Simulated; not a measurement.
# ZrC: stress in a strained cell, part 2 of 2

ZrC is deformed so: equal xx and yy strain of +2 %. What stress and forces result, by LAPW, PAW and all-electron datasets made for the crystal?

DFT PBEsol; a database cell (COD). «Crystal datasets» are all-electron PAW datasets made for this crystal.

**5. Datasets made for this crystal**

Input file input.yaml:

```yaml
crystal:
  lattice:
    - [0.0, 2.3972142, 2.35021]
    - [2.3972142, 0.0, 2.35021]
    - [2.3972142, 2.3972142, 0.0]
  atoms:
    - { symbol: Zr, position: [0.5, 0.5, 0.5] }
    - { symbol: C, position: [0.0, 0.0, 0.0] }
kpoints:
  mp_grid: { grid: [15, 15, 15] }
scf:
  occupations: { method: fermi_dirac, width: 0.05 }
hamiltonian:
  xc: pbesol
  pseudopotentials: { kind: all_electron, datasets: crystal }
output:
  forces: true
  stress: true
  eigenvalues: true
  efg: { contact_densities: true }
```

Run with:

```console
$ dft run input.yaml --threads 1 --pin off --max-ram 3072MiB --backend cpu --events-out ev --progress --plain --runs-dir out
```

Log:

```text
hamiltonian.pseudopotentials.datasets: crystal makes datasets for this crystal and solves the spheres of its atoms anew in each pass: cutoff 280.0 eV, the density's 1120.0 eV; for an error of 0.50 meV an atom under PBE, 1.0 meV for the cell; an energy difference from a run of another recipe may be off by several times the error for the cell, under r2SCAN by more, where some 0.1 meV an atom stays at smaller errors; C in spheres of 1.048 Å, 4 of its electrons in bands; Zr in spheres of 1.296 Å, 12 of its electrons in bands
Zr: output.efg is read without spin–orbit coupling, which moves field gradients at and beside such atoms by some per cent and up to a factor of two; PAW files take it under magnetization.noncollinear and magnetization.spin_orbit
Engine: dft
Pseudopotentials: kind: all_electron
Pseudopotential: Zr, paw, valence charge 12, recommended cutoff 280 eV (normal), Koelling and Harmon's equation, gaussian nucleus
Pseudopotential: C, paw, valence charge 4, recommended cutoff 280 eV (normal), Koelling and Harmon's equation, gaussian nucleus
Functional definition: PBEsol
  exchange = pbesol_x
  correlation = pbesol_c
Crystal: 2 atoms, lattice volume = 27.012 Å³
Basis set: ecut = 280 eV, 283 PW (Γ), exchange–correlation on 40×40×40 points (8 copies of the dense FFT grid, shifted against one another)
Bands: 12, of which v1, the nominal top of the filled ones, is band 8 counted from 1 (7 counted from 0)
Symmetry: 16 space group operations
Space group: I4/mmm (ITA 139), of the structure as read, at distance tolerance 3.0e-5 Å
k-points: 288 of 3375
Non-local potential: Zr, projectors of the file, l = 0: 2, l = 1: 2, l = 2: 2
Non-local potential: C, projectors of the file, l = 0: 1, l = 1: 2
PAW form: soft (Blöchl's): semilocal exchange-correlation on the pseudo side does not see the compensation charge
PAW one-centre angular grid: Zr, 590 points (default); XC on its mesh's 1873 points in the sphere
PAW one-centre angular grid: C, 110 points (default); XC on its mesh's 1985 points in the sphere
Initial density: superposition of atomic densities (neutral atoms: chi_scale 0, normalization atom)
Initial wavefunctions: pseudopotential atomic-orbital guess
Functional: x = pbesol(κ = 0.804, μ = 0.12345679012345678), c = pbesol(β = 0.046)
iter 1 solved again at ethr=4.92e-2 eV; its pass at ethr=1.00e-1 eV (dr2=7.88e0 eV) is discarded
SCF iter   1: F=—  HF=-98907.878509 eV  |F-HF|=—  |Δ(HF+E_count)|=         —  Δρ=1.37e-1  dr2=7.82e0  ethr=4.92e-2  ⟨swp⟩=2.0  Hψ=17920  notcnv=0
preconditioner: auto → none  [metal: Δε(μ)=0.040 eV  Ē_g=18.075 eV  σ=0.050 eV  W_gap=0.20  n_scr=8 (ndim 8)  ℏωp=26.7 eV  f_vac=0.000  D(μ)=0.10/eV (n_scr^D=0)  sad-step TF]
iter 2 solved again at ethr=3.45e-3 eV; its pass at ethr=4.89e-2 eV (dr2=5.52e-1 eV) is discarded
SCF iter   2: F=—  HF=-98906.424314 eV  |F-HF|=—  |Δ(HF+E_count)|=    1.45e0  Δρ=3.64e-2  dr2=5.01e-1  ethr=3.45e-3  ⟨swp⟩=2.9  Hψ=14748  notcnv=0  defer=14
eigensolver tolerance schedule: the retry pair's looser diagonalisation over-reported the residual by 0.10 of it (diagonalisation noise at 0.11 of the residual, at the tolerance the schedule requests for it); recorded, not acted on — ethr = c·dr2/N_el stays at c = 1.0e-1
SCF iter   3: F=—  HF=-98906.327786 eV  |F-HF|=—  |Δ(HF+E_count)|=   9.65e-2  Δρ=2.23e-2  dr2=1.10e-1  ethr=3.13e-3  ⟨swp⟩=3.2  Hψ=9134  notcnv=0  defer=5
SCF iter   4: F=—  HF=-98906.326400 eV  |F-HF|=—  |Δ(HF+E_count)|=   1.39e-3  Δρ=7.10e-3  dr2=9.53e-3  ethr=6.88e-4  ⟨swp⟩=3.0  Hψ=7775  notcnv=0  defer=3
SCF iter   5: F=—  HF=-98906.324454 eV  |F-HF|=—  |Δ(HF+E_count)|=   1.95e-3  Δρ=2.15e-3  dr2=1.38e-3  ethr=5.96e-5  ⟨swp⟩=3.0  Hψ=9568  notcnv=0  defer=4
SCF iter   6: F=—  HF=-98906.325013 eV  |F-HF|=—  |Δ(HF+E_count)|=   5.59e-4  Δρ=4.22e-4  dr2=2.38e-5  ethr=8.60e-6  ⟨swp⟩=3.0  Hψ=8422  notcnv=0  defer=3
SCF iter   7: F=—  HF=-98906.325014 eV  |F-HF|=—  |Δ(HF+E_count)|=   1.00e-6  Δρ=7.45e-5  dr2=5.84e-7  ethr=1.49e-7  ⟨swp⟩=3.1  Hψ=7134  notcnv=0  defer=1
SCF iter   8: F=-98906.325014 eV  HF=-98906.325014 eV  |F-HF|=1.05e-9  |Δ(HF+E_count)|=   1.62e-7  Δρ=7.43e-6  dr2=7.40e-9  ethr=3.65e-9  ⟨swp⟩=3.1  Hψ=7005  notcnv=0  defer=1
SCF 1 converged in 8 iterations: F = -98906.325015 eV  dr2 = 7.40e-9
  Residual-converged pass: ⟨swp⟩=4.4  Hψ=9188  notcnv=0  max |occ|·‖R‖ = 5.2e-6 eV (tolerance 5.3e-6 eV)  dr2=6.67e-9  dr2_onsite=2.81e-9  max |Δocc| = 3.7e-9
SCF converged after 8 iterations
Free energy (F): -98906.325015 eV
Harris-Foulkes:  -98906.325015 eV  (|F-HF|=1.05e-9)
Internal energy: -98906.322382 eV  (E = F + TS)
E sigma→0 (E₀):  -98906.323699 eV
Entropy (-TS):   -0.002633 eV (-1.316 meV/atom)
Past the cutoff: the bands carry plane waves up to 1.75 times it, of which those up to 1.5 times it add -0.000258 eV an atom, each by itself; the spheres take 0.000165 eV an atom off the energy for waves past 1.75 times it
By the cutoff:   a pressure is off by up to 0.006 GPa (1.2 times the spheres' own share and the shells' term, over an atom's volume, and 0.004 GPa: a bound that held against runs at twice the plane waves)
Past the cutoffs: a stress includes 0.0014 GPa for waves and charges beyond them, in addition to the slope of what the spheres take
In the spheres:  the bands' charges fall short by 7.7e-7 e at most (sound up to 1e-3)
Fermi energy:    15.665344 eV
--- Per-component energies (eV) ---
  The terms above E_closure are by the made datasets' own strengths, without shells solved beside the bands.
--- Forces (eV/Å), atoms counted from 1 ---
  atom   1  Zr     0.00000000     0.00000000    -0.00000000
  atom   2  C     -0.00000000     0.00000000     0.00000000
  max |Σ_I F_I| component: 1.18e-29 eV/Å
--- Stress (GPa, compression-positive) ---
      -14.299362       0.000000       0.000000
        0.000000     -14.299362       0.000000
        0.000000       0.000000      -8.309303
  P = ⅓ Tr σ = -12.3027 GPa (-123.027 kbar)
--- PAW observables at the nuclei: V_zz in 10²¹ V/m², potentials from the cell's mean, atoms counted from 1 ---
  atom   1  Zr V_zz =    -2.915444   η = 0.0000   by run symmetry: allowed
            electrostatic potential = -5927.017581 V   contact ρ = 489773.676958 e/Å³
  atom   2  C  V_zz =    -0.229728   η = 0.0000   by run symmetry: allowed
            electrostatic potential = -421.620337 V   contact ρ = 862.795718 e/Å³
--- Band table (eV; the first three rows and the last of 288) ---
  k-point 0: bands = ["-32.4484", "-10.2176", "-10.2176", "-10.2028", "4.5312", "16.5861", "16.5861", "16.6593", "16.6593", "16.6781"]
  k-point 1: bands = ["-32.4448", "-10.2485", "-10.2212", "-10.2094", "4.6273", "15.8066", "15.9809", "16.0747", "16.9071", "16.9893"]
  k-point 2: bands = ["-32.4343", "-10.3448", "-10.2314", "-10.2177", "4.9052", "14.8045", "15.1794", "15.2657", "17.2200", "17.2854"]
  k-point 287: bands = ["-32.3296", "-10.8455", "-10.4977", "-10.4788", "5.7919", "13.6797", "13.8531", "15.4563", "15.7308", "20.2134"]
```


Read from it: pressure -12.30 GPa; no gap; Vzz Zr1 -2.92 (η = 0.00), C2 -0.23 (η = 0.00) (10²¹ V/m²).

**6. Side by side**

Stress (GPa, compression positive):

```
          method      xx      yy     zz    yz    xz    xy
            LAPW  -14.30  -14.30  -8.31  0.00  0.00  0.00
             PAW  -14.36  -14.36  -8.36  0.00  0.00  0.00
crystal datasets  -14.30  -14.30  -8.31  0.00  0.00  0.00
```

| method | pressure (GPa) | Vzz Zr1 (10²¹ V/m²) | Vzz C2 (10²¹ V/m²) | SCF cycles, all passes |
| --- | --- | --- | --- | --- |
| LAPW | -12.30 | – | – | 10 |
| PAW | -12.36 | -2.90 | -0.23 | 6 |
| crystal datasets | -12.30 | -2.92 | -0.23 | 8 |

**7. Outcome**

The summary covers parts 1 to 2.

```
                                 quantity                                                 value
                                 pressure  LAPW -12.30, PAW -12.36, crystal datasets -12.30 GPa
largest shear or deviatoric stress (LAPW)                                              3.99 GPa
```

What this shows: The largest part of the stress beyond the pressure is 3.99 GPa in size, in the zz component; the atoms are carried along and not relaxed. No run of the undeformed cell stands beside it, so the pressure holds what the given cell had before the change. PAW: stress within 0.06 GPa of LAPW. Crystal datasets: stress within 0.01 GPa of LAPW.

Timing: 3 timed runs behind this (inputs of 2 atoms) took 6.2 to 58 s of wall time each, on one thread of Arm Neoverse V1. The hosts were shared with other jobs. The program was a development build.
